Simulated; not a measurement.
# WC (Fm-3m): comparison of functionals at one structure, by script

Wanted for WC (Fm-3m): a comparison of functionals at one structure.

Computed with the Python package of the program. The levels of theory stand in the script.

## 1. Starting point

It takes space group Fm-3m (No. 225, cubic). Conventional cell: a = 4.385 Å, b = 4.385 Å, c = 4.385 Å, α = 90.00°, β = 90.00°, γ = 90.00°. Around W (site symmetry m-3m) lie 6 C at 2.19 Å. C (site symmetry m-3m) is surrounded by 6 W at 2.19 Å.

No structure file is read: the coordinates are typed or built in the script.

## 2. The code

Input file wc.py:

```python
"""Functional comparison for WC (totals differ with the potentials too)."""

import dft
import numpy as np
import pandas as pd

vectors = np.array([
    [0.0, 2.19268, 2.19268],
    [2.19268, 0.0, 2.19268],
    [2.19268, 2.19268, 0.0],
])
wc = (
    dft.Lattice.of(vectors)
    .atom("W", (0.0, 0.0, 0.0))
    .atom("C", (0.5, 0.5, 0.5))
)

base = (
    wc.calculation()
    .kpoints(12)
    .occupations("Marzari-Vanderbilt", width=0.15)
    .stress()
)

rows = []
for value in ["pbesol", "lda", "r2scan"]:
    report = base.functional(value).run(threads=1, pin="off").report
    rows.append((value, report["free_energy_ev"] / len(report["lattice"]["sites"]), report["n_iterations"], sum(report["stress_gpa"][i][i] for i in range(3)) / 3, report["n_kpoints"]))

table = pd.DataFrame(rows, columns=["functional", "F/atom (eV)", "iterations", "P (GPa)", "k-points"])
print(table.round(5).to_string(index=False))
```

## 3. Running it

The run is started by

```bash
> python wc.py
```

Log:

```text
DeckWarning: basis.ecutwfc = 420 eV, auto-derived from the records' recommended cutoffs: set by W (normal level)
DeckWarning: basis.ecutwfc = 500 eV, auto-derived from the records' recommended cutoffs: set by W (their level for a meta-GGA)
functional  F/atom (eV)  iterations   P (GPa)  k-points
    pbesol  -5251.40751           5 -10.27174        72
       lda  -5186.19850           5 -16.14434        72
    r2scan  -5324.16902           8  -5.40546        72
```

(Warnings from the package without file and line.)

Wall time 7.2 s (1 thread of Arm Neoverse V2, shared host); peak memory 0.48 GiB.

## 4. What each run gave

One row for each of the 3 runs:

| run | functional | energy (eV/atom) | pressure (GPa) | SCF cycles | CPU time (s) |
| --- | --- | --- | --- | --- | --- |
| 1 | pbesol | -5251.4075 | -10.27 | 5 | 1.4 |
| 2 | lda | -5186.1985 | -16.14 | 5 | 1.4 |
| 3 | r2scan | -5324.1690 | -5.41 | 8 | 3.4 |

Energies are free energies F = E - TS of the smeared occupations. Totals hang on method, basis and potentials, so only like runs compare.

## 5. Summary of results

| quantity | value |
| --- | --- |
| runs compared | 3 |
| pressure at this cell | -16.1 (lda) to -5.4 GPa (r2scan) |

**Reading.** From lowest to highest: LDA (-16.1 GPa), PBEsol (-10.3 GPa) and r2SCAN (-5.4 GPa). At a fixed cell a lower pressure usually means a smaller equilibrium volume, so LDA prefers the smallest cell and r2SCAN the largest. Notes:
- Pressure is positive in compression.
- Spin-orbit coupling, which matters for elements this heavy, is left out.
- The structure comes from a database of computed cells and needn't be a stable or known phase.
- Total energies of different functionals can't be compared; pressures, moments and gaps at this one structure can.
